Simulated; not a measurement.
# Si2Ge2H10: one molecule under many settings, part 2 of 2

Gaussian basis; the settings change from run to run. Earlier steps stand in the parts before.

### 9 B2PLYP/def2-mTZVPP

Set apart from the defaults: the search for lower states set to full.

in.yaml reads:

```yaml
crystal:
  periodic: [false, false, false]
  atoms:
    - {symbol: Ge, position_ang: [-1.755415, 0.705480, 1.446587]}
    - {symbol: Si, position_ang: [-0.198511, -1.080256, 1.215943]}
    - {symbol: Si, position_ang: [1.582770, -0.403244, -0.134186]}
    - {symbol: Ge, position_ang: [0.754672, 0.367341, -2.228602]}
    - {symbol: H, position_ang: [-2.352214, 1.065411, 0.075494]}
    - {symbol: H, position_ang: [-2.905397, 0.322939, 2.393426]}
    - {symbol: H, position_ang: [-1.055416, 1.954175, 2.009184]}
    - {symbol: H, position_ang: [-0.883704, -2.240679, 0.581322]}
    - {symbol: H, position_ang: [0.283052, -1.500741, 2.561408]}
    - {symbol: H, position_ang: [2.538052, -1.524462, -0.356193]}
    - {symbol: H, position_ang: [2.314287, 0.708061, 0.535641]}
    - {symbol: H, position_ang: [-0.096831, -0.723821, -2.899488]}
    - {symbol: H, position_ang: [-0.129996, 1.608366, -2.021722]}
    - {symbol: H, position_ang: [1.904642, 0.741441, -3.178824]}
basis:
  gaussian: {orbitals: def2-mTZVPP}
hamiltonian: {xc: {name: B2PLYP}}
scf: {lower_state_search: full}
output: {forces: true}
```

Command:

```console
> dft run in.yaml --threads 4 --pin off --events-out ev --progress --plain --max-ram 11315MiB
```

The program printed, shortened:

```text
Functional definition: B2PLYP
  name "B2PLYP"
  cite "Grimme, J. Chem. Phys. 124, 034108 (2006) doi:10.1063/1.2148954"
  cite "Becke, Phys. Rev. A 38, 3098 (1988) doi:10.1103/PhysRevA.38.3098"
  cite "Lee, Yang & Parr, Phys. Rev. B 37, 785 (1988) doi:10.1103/PhysRevB.37.785"
[...]
1681 factors; integrals over basis functions are off by at most 8.3e-4 eV
[...]
mean field -128920.54497934 eV, -4737.7426425067 hartree, gradient 7.0e-6 eV, S^2 0.000000; 0 other end points of the search recorded, 0 dependent functions left out
28 core orbitals not correlated: weight in the atoms' cores, before any rotation towards them, 1.000 or more for the frozen orbitals, at most 0.000 for the correlated occupied ones
reference -128920.54519487 eV, -4737.7426504272 hartree; 23, 23 occupied and 125, 125 virtual orbitals, 1681 factors
second order -22.33950213 eV of doubles, -0.00000000 eV of singles
[...]
Atom 4 at    -2.352214     1.065411     0.075494 Å, force     0.044807    -0.024101     0.135478 eV/Å
Atom 5 at    -2.905397     0.322939     2.393426 Å, force     0.097582     0.046299    -0.086364 eV/Å
Atom 6 at    -1.055416     1.954175     2.009184 Å, force    -0.077558    -0.106753    -0.052565 eV/Å
Atom 7 at    -0.883704    -2.240679     0.581322 Å, force     0.079961     0.117768     0.093058 eV/Å
Atom 8 at     0.283052    -1.500741     2.561408 Å, force    -0.062231     0.029387    -0.151187 eV/Å
Atom 9 at     2.538052    -1.524462    -0.356193 Å, force    -0.091008     0.135293     0.031237 eV/Å
Atom 10 at     2.314287     0.708061     0.535641 Å, force    -0.060966    -0.138247    -0.077954 eV/Å
Atom 11 at    -0.096831    -0.723821    -2.899488 Å, force     0.075377     0.109706     0.049648 eV/Å
Atom 12 at    -0.129996     1.608366    -2.021722 Å, force     0.082329    -0.113585    -0.035500 eV/Å
Atom 13 at     1.904642     0.741441    -3.178824 Å, force    -0.111668    -0.030241     0.075836 eV/Å
Dipole moment:     0.032146    -0.034364     0.025179 e Å
```

It took 13 s on 4 threads of Arm Neoverse V2, shared host; peak memory 0.67 GiB.

Largest force 0.299 eV/Å, dipole 0.26 D.

### 10 B2PLYP/aug-pcseg-2

This run has unrestricted orbitals, coordinates scaled by 1.12.

in.yaml reads:

```yaml
crystal:
  periodic: [false, false, false]
  atoms:
    - {symbol: Ge, position_ang: [-1.966065, 0.790138, 1.620177]}
    - {symbol: Si, position_ang: [-0.222333, -1.209887, 1.361856]}
    - {symbol: Si, position_ang: [1.772702, -0.451633, -0.150288]}
    - {symbol: Ge, position_ang: [0.845233, 0.411421, -2.496034]}
    - {symbol: H, position_ang: [-2.634480, 1.193260, 0.084553]}
    - {symbol: H, position_ang: [-3.254045, 0.361692, 2.680637]}
    - {symbol: H, position_ang: [-1.182065, 2.188676, 2.250286]}
    - {symbol: H, position_ang: [-0.989749, -2.509560, 0.651080]}
    - {symbol: H, position_ang: [0.317018, -1.680830, 2.868777]}
    - {symbol: H, position_ang: [2.842618, -1.707397, -0.398937]}
    - {symbol: H, position_ang: [2.592001, 0.793028, 0.599918]}
    - {symbol: H, position_ang: [-0.108450, -0.810680, -3.247427]}
    - {symbol: H, position_ang: [-0.145596, 1.801370, -2.264328]}
    - {symbol: H, position_ang: [2.133199, 0.830414, -3.560283]}
basis:
  gaussian: {orbitals: aug-pcseg-2}
magnetization: {spin_polarized: true, initial_magnetization: 0}
hamiltonian: {xc: {name: B2PLYP}}
output: {forces: true}
```

The command is unchanged.

The program printed, shortened:

```text
Functional definition: B2PLYP
  name "B2PLYP"
  cite "Grimme, J. Chem. Phys. 124, 034108 (2006) doi:10.1063/1.2148954"
  cite "Becke, Phys. Rev. A 38, 3098 (1988) doi:10.1103/PhysRevA.38.3098"
  cite "Lee, Yang & Parr, Phys. Rev. B 37, 785 (1988) doi:10.1103/PhysRevB.37.785"
[...]
2710 factors; integrals over basis functions are off by at most 1.0e-3 eV
[...]
mean field -128919.62968969 eV, -4737.7090062327 hartree, gradient 2.4e-6 eV, S^2 0.000000; 0 other end points of the search recorded, 0 dependent functions left out
28 core orbitals not correlated: weight in the atoms' cores, before any rotation towards them, 1.000 or more for the frozen orbitals, at most 0.000 for the correlated occupied ones
reference -128919.63000001 eV, -4737.7090176364 hartree; 23, 23 occupied and 397, 397 virtual orbitals, 2710 factors
second order -22.47093945 eV of doubles, -0.00000000 eV of singles
[...]
Atom 4 at    -2.634480     1.193260     0.084553 Å, force     0.851450    -0.510494     1.957850 eV/Å
Atom 5 at    -3.254045     0.361692     2.680637 Å, force     1.636957     0.550319    -1.349236 eV/Å
Atom 6 at    -1.182065     2.188676     2.250286 Å, force    -1.004748    -1.781782    -0.803392 eV/Å
Atom 7 at    -0.989749    -2.509560     0.651080 Å, force     1.054674     1.778508     0.984436 eV/Å
Atom 8 at     0.317018    -1.680830     2.868777 Å, force    -0.738387     0.638890    -2.065507 eV/Å
Atom 9 at     2.842618    -1.707397    -0.398937 Å, force    -1.461418     1.721736     0.345339 eV/Å
Atom 10 at     2.592001     0.793028     0.599918 Å, force    -1.115885    -1.713919    -1.030523 eV/Å
Atom 11 at    -0.108450    -0.810680    -3.247427 Å, force     1.216418     1.561896     0.954227 eV/Å
Atom 12 at    -0.145596     1.801370    -2.264328 Å, force     1.260742    -1.772130    -0.298062 eV/Å
Atom 13 at     2.133199     0.830414    -3.560283 Å, force    -1.642213    -0.532557     1.350039 eV/Å
Dipole moment:     0.050791    -0.054299     0.039711 e Å
```

Wall time 3.4 min (4 threads of Arm Neoverse V2, shared host); peak memory 4.2 GiB.

Largest force 2.290 eV/Å, dipole 0.40 D, ⟨S²⟩ 0.000.

### 11 All runs side by side

| level | charge | multiplicity | geometry | functions | energy (eV) | time |
| --- | --- | --- | --- | --- | --- | --- |
| RPA/ANO-RCC-VTZP | 0 | 1 | relaxed | 294 | -130102.390 | 3.8 min |
| B97M-V/x2c-TZVPPall | 0 | 1 | relaxed | 320 | -130144.572 | 21 s |
| rPW86-PBE/def2-SVPD | 0 | 1 | scaled | 204 | -128988.130 | 6.5 s |
| wB97/def2-TZVPD | 0 | 1 | relaxed, point charge | 284 | -128963.453 | 75 s |
| BLYP/def2-TZVPP | 0 | 1 | scaled | 320 | -128957.419 | 4.7 s |
| SPW92/aug-pcseg-2 | 0 | 3 | relaxed | 448 | -128715.822 | 68 s |
| B3LYP/STO-3G | 0 | 1 | relaxed | 64 | -127469.977 | 2 s |
| B2PLYP/def2-mTZVPP | 0 | 1 | relaxed | 176 | -128926.577 | 13 s |
| B2PLYP/aug-pcseg-2 | 0 | 1 | scaled | 448 | -128925.697 | 3.4 min |

### 12 What came out

What follows sums up all 2 parts.

| quantity | value |
| --- | --- |
| runs | 9 |
| quickest | B3LYP/STO-3G, 2 s |
| slowest | RPA/ANO-RCC-VTZP, 3.8 min |
| spread of total energies, same state and geometry | 2674.6 eV |
| dipole, same state and geometry | 0.20 to 0.26 D |

In words: RPA/ANO-RCC-VTZP took 111 times as long as B3LYP/STO-3G. The jobs differ in tasks and options as well as level. The totals spread over 2675 eV; they can't be compared across methods or bases. Some of these runs are scalar-relativistic and others not, which shifts the totals of all-electron atoms past neon by several eV an atom and more; core potentials, where a basis has them, take the core out of the total altogether. At the PBE0-D4/def2-TZVP geometry and in the same state, the sound runs without point charges leave forces up to 0.30 eV/Å (B2PLYP/def2-mTZVPP), against 2.7 eV/Å where the atoms were moved.
